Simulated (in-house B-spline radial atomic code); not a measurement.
# Pu⁴⁺: binding energies from hole states

Aim: the cost of two holes at once in Pu⁴⁺, against the sum of the two single holes.

Program: in-house B-spline radial atomic code version 1. Level of theory: Dirac-Hartree-Fock, average of configuration, Fermi nucleus, basis-set limit. These are calculated values, not measurements, unless marked.

**1. The system**

| Property | Result |
| --- | --- |
| element | plutonium (Z = 94) |
| charge | +4 |
| electrons | 90 |
| configuration | [Rn] 5f4 |
| Hamiltonian | Dirac-Coulomb |
| nucleus | Fermi, rms radius 5.895 fm |

The outer shells:

[Rn] 5f4
```
[Rn] core
5f [↑ ][↑ ][↑ ][↑ ][  ][  ][  ]
```

The boxes draw the filling by Hund's rule, which heavy ions in jj coupling don't follow; these runs average over all states of the configuration.

The run's settings:

```ini
Z = 94
electrons = 90.0
configuration = [Rn] 5f4
hamiltonian = dirac
method = hf
spin_polarised = False
nucleus = fermi
rms_radius = 5.8948
mass_number = 244
atomic_mass = 244.064204401
speed_of_light = 137.035999084
```

From the earlier run of the reference: total energy -29653.428047 hartree. Levels, eight at most:

```
orbital  occupation  energy (eV)  <r> (bohr)
  5p3/2           4      -279.46      0.7424
  5d3/2           4      -171.07      0.8260
  5d5/2           6      -161.17      0.8529
  6s1/2           2      -100.13       1.402
  6p1/2           2      -76.084       1.528
  6p3/2           4      -63.706       1.721
  5f5/2     1.71429      -50.552       1.201
  5f7/2     2.28571      -49.423       1.225
```

Single holes known from earlier runs (ΔSCF): 1s 122625.6 eV, 3d3/2 4034.10 eV, 3d5/2 3836.65 eV, 4p1/2 1448.90 eV, 4f5/2 489.23 eV, 5p3/2 274.54 eV, 5d5/2 157.21 eV, 5f 47.954 eV, 6p1/2 75.159 eV.

**2. The 3d3/2 and 6p1/2 holes**

In configurations, a minus sign after the shell means j = l − 1/2 and a plus sign j = l + 1/2; the count of electrons follows.

The settings differ from step 1 so:

```diff
@@ -1,4 +1,4 @@
 Z = 94
-electrons = 90.0
-configuration = [Rn] 5f4
+electrons = 88.0
+configuration = 1s2 2s2 2p6 3s2 3p6 3d-3 3d+6 4s2 4p6 4d10 4f14 5s2 5p6 5d10 5f4 6s2 6p-1 6p+4
 hamiltonian = dirac
```

Results of the run (chosen fields of its result record, rounded):

```text
status: converged
iterations: 10
energy [hartree]: {"total": -29501.8163144, "kinetic": 36506.8551212, "nuclear": -76165.0883156, "coulomb": 10627.291947, "exact_exchange": -470.875066949}
breit [hartree]: {"gaunt": 45.08029, "retardation": -4.74197, "frequency_dependence": -1.120498}
qed [hartree]: {"self_energy": 37.25, "uehling": -9.591367, "wichmann_kroll": 0.5234622}
total_with_corrections [hartree]: -29434.3786271
orbitals [hartree, bohr; first row names the columns]:
  - ["name", "occ", "eps", "<r>"]
  - ["1s1/2", 2.0, -4516.3829, 0.013227]
  - ["2s1/2", 2.0, -863.54959, 0.054652]
  - ["2p1/2", 2.0, -832.58902, 0.044164]
  - ["2p3/2", 4.0, -675.95245, 0.054627]
  - ["3s1/2", 2.0, -226.61495, 0.14194]
  - ["3p1/2", 2.0, -212.37147, 0.13327]
  - ["3p3/2", 4.0, -175.79632, 0.1518]
  - ["3d3/2", 3.0, -154.17197, 0.1315]
  - ["3d5/2", 6.0, -146.86967, 0.1362]
  - ["4s1/2", 2.0, -62.873789, 0.30676]
  - ["4p1/2", 2.0, -56.450208, 0.30465]
  - ["4p3/2", 4.0, -46.504719, 0.33959]
  - ["4d3/2", 4.0, -36.258256, 0.33429]
  - ["4d5/2", 6.0, -34.481099, 0.34507]
  - ["4f5/2", 6.0, -20.936724, 0.33084]
  - ["4f7/2", 8.0, -20.524067, 0.33515]
  - ["5s1/2", 2.0, -16.956872, 0.63513]
  - ["5p1/2", 2.0, -14.288875, 0.65872]
  - ["5p3/2", 4.0, -11.850783, 0.72963]
  - ["5d3/2", 4.0, -7.7828209, 0.80361]
  - ["5d5/2", 6.0, -7.4179791, 0.82959]
  - ["5f5/2", 1.7143, -3.1563533, 1.0884]
  - ["5f7/2", 2.2857, -3.1253297, 1.1062]
  - ["6s1/2", 2.0, -4.8171665, 1.3463]
  - ["6p1/2", 1.0, -3.9489535, 1.4477]
  - ["6p3/2", 4.0, -3.3959206, 1.6142]
sum_r [bohr^k]: {"-1": 810.4448, "1": 42.15665, "2": 39.93686}
energy_minus_base [hartree]: 151.611733
energy_minus_base_with_corrections [hartree]: 151.284253
```

Wall time 1.4 s (1 thread, shared host).

energy_minus_base is the energy less that of the reference run.

Radial density 4πr²n(r) and radial functions P(r) = rR(r):

```
r (bohr)      4πr²n   3d5/2    5f7/2    6p3/2
 0.00150      42.45  0.0002   0.0000   0.0031
 0.00231      68.52  0.0007   0.0000   0.0067
 0.00356      101.8  0.0024   0.0000   0.0141
 0.00549      133.7  0.0080   0.0000   0.0290
 0.00847      147.7  0.0259   0.0001   0.0564
  0.0131      136.2  0.0808   0.0004   0.1011
  0.0202      131.6  0.2321   0.0018   0.1560
  0.0311      167.6  0.5969   0.0080   0.1835
  0.0480      175.4  1.3138   0.0312   0.1052
  0.0740      143.7  2.2777   0.1025  -0.1130
   0.114      172.5  2.7952   0.2644  -0.2501
   0.176      117.5  2.0764   0.4796   0.0445
   0.272      132.1  0.7480   0.4785   0.3530
   0.419      70.87  0.1012  -0.0352  -0.1523
   0.647      42.40  0.0036  -0.7890  -0.4940
   0.998      21.64  0.0000  -1.0290   0.3871
    1.54      8.819  0.0000  -0.6446   0.9564
    2.37      1.304  0.0000  -0.1986   0.4722
    3.66    0.01745  0.0000  -0.0214   0.0597
    5.65  6.061e-06  0.0000  -0.0004   0.0011
```

Clear maxima of the radial density (full grid of the record): 0.0085, 0.039, 0.11, 0.27 bohr.

X-ray form factor of the spherical density:

```
sinθ/λ (1/Å)  f (electrons)
           0         88.000
         0.1         85.200
         0.2         78.251
         0.3         70.025
         0.4         62.497
         0.6         50.886
         0.8         42.391
           1         35.933
         1.4         26.691
         1.8         20.238
         2.5         14.318
           4          9.153
           6          5.328
```

**3. The 1s and 5f holes**

The run's settings:

```ini
Z = 94
electrons = 88.0
configuration = 1s1 2s2 2p6 3s2 3p6 3d10 4s2 4p6 4d10 4f14 5s2 5p6 5d10 5f3 6s2 6p6
hamiltonian = dirac
method = hf
spin_polarised = False
nucleus = fermi
rms_radius = 5.8948
mass_number = 244
atomic_mass = 244.064204401
speed_of_light = 137.035999084
```

Result record:

```text
status: converged
iterations: 10
energy [hartree]: {"total": -25144.5636206, "kinetic": 30491.4831768, "nuclear": -65581.4383387, "coulomb": 10351.4296883, "exact_exchange": -406.03814697}
breit [hartree]: {"gaunt": 24.42221, "retardation": -3.24309, "frequency_dependence": -0.6164793}
qed [hartree]: {"self_energy": 23.52401, "uehling": -5.854951, "wichmann_kroll": 0.3193332}
total_with_corrections [hartree]: -25105.9784469
orbitals [hartree, bohr; first row names the columns]:
  - ["name", "occ", "eps", "<r>"]
  - ["1s1/2", 1.0, -4576.1443, 0.013203]
  - ["2s1/2", 2.0, -875.9254, 0.054194]
  - ["2p1/2", 2.0, -850.4719, 0.043586]
  - ["2p3/2", 4.0, -687.57543, 0.054077]
  - ["3s1/2", 2.0, -229.21771, 0.1409]
  - ["3p1/2", 2.0, -216.22587, 0.13181]
  - ["3p3/2", 4.0, -178.01635, 0.15054]
  - ["3d3/2", 4.0, -155.88246, 0.12963]
  - ["3d5/2", 6.0, -148.20765, 0.13518]
  - ["4s1/2", 2.0, -63.492292, 0.30508]
  - ["4p1/2", 2.0, -57.289724, 0.30213]
  - ["4p3/2", 4.0, -47.037903, 0.33755]
  - ["4d3/2", 4.0, -36.66378, 0.33292]
  - ["4d5/2", 6.0, -34.755946, 0.34365]
  - ["4f5/2", 6.0, -20.975333, 0.33041]
  - ["4f7/2", 8.0, -20.470919, 0.33563]
  - ["5s1/2", 2.0, -17.183641, 0.63162]
  - ["5p1/2", 2.0, -14.565336, 0.65229]
  - ["5p3/2", 4.0, -12.036548, 0.72493]
  - ["5d3/2", 4.0, -7.9145682, 0.79914]
  - ["5d5/2", 6.0, -7.515576, 0.82468]
  - ["5f5/2", 1.2857, -3.2201526, 1.0813]
  - ["5f7/2", 1.7143, -3.1666483, 1.099]
  - ["6s1/2", 2.0, -4.9443496, 1.3335]
  - ["6p1/2", 2.0, -3.9998407, 1.4315]
  - ["6p3/2", 4.0, -3.4560849, 1.5949]
sum_r [bohr^k]: {"-1": 697.7837, "1": 42.32412, "2": 40.19357}
energy_minus_base [hartree]: 4508.86443
energy_minus_base_with_corrections [hartree]: 4479.68443
```

Run time: 1.3 s. Hardware: 1 thread, shared host.

**4. The 3d5/2 and 5d5/2 holes**

The run's settings:

```ini
Z = 94
electrons = 88.0
configuration = 1s2 2s2 2p6 3s2 3p6 3d-4 3d+5 4s2 4p6 4d10 4f14 5s2 5p6 5d-4 5d+5 5f4 6s2 6p6
hamiltonian = dirac
method = hf
spin_polarised = False
nucleus = fermi
rms_radius = 5.8948
mass_number = 244
atomic_mass = 244.064204401
speed_of_light = 137.035999084
```

Result record:

```text
status: converged
iterations: 12
energy [hartree]: {"total": -29505.7814281, "kinetic": 36528.1556643, "nuclear": -76173.1827189, "coulomb": 10609.5339072, "exact_exchange": -470.288280865}
breit [hartree]: {"gaunt": 45.20233, "retardation": -4.743741, "frequency_dependence": -1.114821}
qed [hartree]: {"self_energy": 37.23412, "uehling": -9.591702, "wichmann_kroll": 0.523486}
total_with_corrections [hartree]: -29438.2340067
orbitals [hartree, bohr; first row names the columns]:
  - ["name", "occ", "eps", "<r>"]
  - ["1s1/2", 2.0, -4516.3097, 0.013227]
  - ["2s1/2", 2.0, -863.58873, 0.054656]
  - ["2p1/2", 2.0, -832.83968, 0.044184]
  - ["2p3/2", 4.0, -675.82797, 0.054622]
  - ["3s1/2", 2.0, -226.83845, 0.14196]
  - ["3p1/2", 2.0, -213.05108, 0.13325]
  - ["3p3/2", 4.0, -175.83626, 0.15187]
  - ["3d3/2", 4.0, -154.47795, 0.13079]
  - ["3d5/2", 5.0, -146.3186, 0.13857]
  - ["4s1/2", 2.0, -63.150434, 0.30678]
  - ["4p1/2", 2.0, -56.769004, 0.30454]
  - ["4p3/2", 4.0, -46.763566, 0.33965]
  - ["4d3/2", 4.0, -36.610072, 0.33454]
  - ["4d5/2", 6.0, -34.699218, 0.3454]
  - ["4f5/2", 6.0, -21.311232, 0.32992]
  - ["4f7/2", 8.0, -20.742275, 0.33558]
  - ["5s1/2", 2.0, -17.1775, 0.63337]
  - ["5p1/2", 2.0, -14.542685, 0.65555]
  - ["5p3/2", 4.0, -12.003543, 0.72695]
  - ["5d3/2", 4.0, -8.0013, 0.79911]
  - ["5d5/2", 5.0, -8.3014791, 0.82184]
  - ["5f5/2", 1.7143, -3.3199971, 1.0624]
  - ["5f7/2", 2.2857, -3.2210855, 1.087]
  - ["6s1/2", 2.0, -4.9560371, 1.3333]
  - ["6p1/2", 2.0, -4.004046, 1.4324]
  - ["6p3/2", 4.0, -3.4608385, 1.5947]
sum_r [bohr^k]: {"-1": 810.5309, "1": 42.48004, "2": 40.68366}
energy_minus_base [hartree]: 147.646619
energy_minus_base_with_corrections [hartree]: 147.428873
```

Wall time 1.6 s (1 thread, shared host).

**5. The 4p1/2 and 5f holes**

The run's settings:

```ini
Z = 94
electrons = 88.0
configuration = 1s2 2s2 2p6 3s2 3p6 3d10 4s2 4p-1 4p+4 4d10 4f14 5s2 5p6 5d10 5f3 6s2 6p6
hamiltonian = dirac
method = hf
spin_polarised = False
nucleus = fermi
rms_radius = 5.8948
mass_number = 244
atomic_mass = 244.064204401
speed_of_light = 137.035999084
```

Result record:

```text
status: converged
iterations: 10
energy [hartree]: {"total": -29597.6990829, "kinetic": 36579.7764414, "nuclear": -76393.1433027, "coulomb": 10690.8243155, "exact_exchange": -475.156537059}
breit [hartree]: {"gaunt": 45.27644, "retardation": -4.764483, "frequency_dependence": -1.12262}
qed [hartree]: {"self_energy": 37.20383, "uehling": -9.580597, "wichmann_kroll": 0.5228006}
total_with_corrections [hartree]: -29530.1261
orbitals [hartree, bohr; first row names the columns]:
  - ["name", "occ", "eps", "<r>"]
  - ["1s1/2", 2.0, -4513.674, 0.013226]
  - ["2s1/2", 2.0, -860.66528, 0.054669]
  - ["2p1/2", 2.0, -829.74874, 0.044194]
  - ["2p3/2", 4.0, -673.01652, 0.054651]
  - ["3s1/2", 2.0, -225.11836, 0.1423]
  - ["3p1/2", 2.0, -210.98248, 0.13377]
  - ["3p3/2", 4.0, -174.38324, 0.15232]
  - ["3d3/2", 4.0, -152.35575, 0.13137]
  - ["3d5/2", 6.0, -145.07888, 0.13688]
  - ["4s1/2", 2.0, -62.425396, 0.30809]
  - ["4p1/2", 1.0, -56.330547, 0.30725]
  - ["4p3/2", 4.0, -46.312178, 0.34121]
  - ["4d3/2", 4.0, -35.924879, 0.33715]
  - ["4d5/2", 6.0, -34.319602, 0.34728]
  - ["4f5/2", 6.0, -20.814247, 0.33371]
  - ["4f7/2", 8.0, -20.407558, 0.33863]
  - ["5s1/2", 2.0, -17.040669, 0.63601]
  - ["5p1/2", 2.0, -14.349665, 0.65828]
  - ["5p3/2", 4.0, -11.932078, 0.73028]
  - ["5d3/2", 4.0, -7.8538059, 0.80505]
  - ["5d5/2", 6.0, -7.4801264, 0.82952]
  - ["5f5/2", 1.2857, -3.2449486, 1.0798]
  - ["5f7/2", 1.7143, -3.1945316, 1.0963]
  - ["6s1/2", 2.0, -4.9185406, 1.3404]
  - ["6p1/2", 2.0, -3.9613032, 1.4437]
  - ["6p3/2", 4.0, -3.438041, 1.6036]
sum_r [bohr^k]: {"-1": 812.8707, "1": 42.34012, "2": 40.56695}
energy_minus_base [hartree]: 55.7289641
energy_minus_base_with_corrections [hartree]: 55.53678
```

It took 1.4 s on 1 thread, shared host.

**6. The 4f5/2 and 5p3/2 holes**

The run's settings:

```ini
Z = 94
electrons = 88.0
configuration = 1s2 2s2 2p6 3s2 3p6 3d10 4s2 4p6 4d10 4f-5 4f+8 5s2 5p-2 5p+3 5d10 5f4 6s2 6p6
hamiltonian = dirac
method = hf
spin_polarised = False
nucleus = fermi
rms_radius = 5.8948
mass_number = 244
atomic_mass = 244.064204401
speed_of_light = 137.035999084
```

Result record:

```text
status: converged
iterations: 10
energy [hartree]: {"total": -29624.4034673, "kinetic": 36638.8664224, "nuclear": -76471.2247039, "coulomb": 10683.6196064, "exact_exchange": -475.664792185}
breit [hartree]: {"gaunt": 45.45682, "retardation": -4.782848, "frequency_dependence": -1.114634}
qed [hartree]: {"self_energy": 37.22415, "uehling": -9.587534, "wichmann_kroll": 0.5232547}
total_with_corrections [hartree]: -29556.6467257
orbitals [hartree, bohr; first row names the columns]:
  - ["name", "occ", "eps", "<r>"]
  - ["1s1/2", 2.0, -4513.0405, 0.013227]
  - ["2s1/2", 2.0, -860.46353, 0.054678]
  - ["2p1/2", 2.0, -829.56121, 0.044196]
  - ["2p3/2", 4.0, -672.802, 0.054665]
  - ["3s1/2", 2.0, -225.21849, 0.14234]
  - ["3p1/2", 2.0, -211.14755, 0.13366]
  - ["3p3/2", 4.0, -174.48119, 0.1524]
  - ["3d3/2", 4.0, -152.3919, 0.13139]
  - ["3d5/2", 6.0, -145.16933, 0.13695]
  - ["4s1/2", 2.0, -62.814698, 0.30806]
  - ["4p1/2", 2.0, -56.355862, 0.30605]
  - ["4p3/2", 4.0, -46.528238, 0.34155]
  - ["4d3/2", 4.0, -36.206416, 0.33695]
  - ["4d5/2", 6.0, -34.50515, 0.34728]
  - ["4f5/2", 5.0, -21.041563, 0.3334]
  - ["4f7/2", 8.0, -20.602748, 0.3385]
  - ["5s1/2", 2.0, -17.105849, 0.63437]
  - ["5p1/2", 2.0, -14.511338, 0.65707]
  - ["5p3/2", 3.0, -12.064397, 0.73307]
  - ["5d3/2", 4.0, -7.9791131, 0.80168]
  - ["5d5/2", 6.0, -7.5499954, 0.8272]
  - ["5f5/2", 1.7143, -3.3140228, 1.0668]
  - ["5f7/2", 2.2857, -3.2590655, 1.0825]
  - ["6s1/2", 2.0, -4.9576864, 1.3337]
  - ["6p1/2", 2.0, -4.0031719, 1.4332]
  - ["6p3/2", 4.0, -3.4582778, 1.5915]
sum_r [bohr^k]: {"-1": 813.7014, "1": 42.50752, "2": 40.89349}
energy_minus_base [hartree]: 29.0245797
energy_minus_base_with_corrections [hartree]: 29.0161543
```

Run time: 1.4 s. Hardware: 1 thread, shared host.

**7. Results**

| two holes | ΔSCF (eV) | less the two single holes (eV) |
| --- | --- | --- |
| 3d3/2 and 6p1/2 | 4125.57 | 16.31 |
| 1s and 5f | 122692.5 | 18.91 |
| 3d5/2 and 5d5/2 | 4017.67 | 23.80 |
| 4p1/2 and 5f | 1516.46 | 19.61 |
| 4f5/2 and 5p3/2 | 789.80 | 26.03 |

**Reading.** Two holes cost more than the sum of each, because the second electron leaves a more charged ion. The excess runs from 16.3 eV (3d3/2 and 6p1/2) to 26.0 eV (4f5/2 and 5p3/2); it tends to be largest where both holes are compact. Two partly filled shells share a symmetry and can mix in the average, which may lower the energy, in these hole states: 3d5/2 and 5d5/2; 4f5/2 and 5p3/2; 4f5/2. Values are for the free ion, measured from the vacuum level.
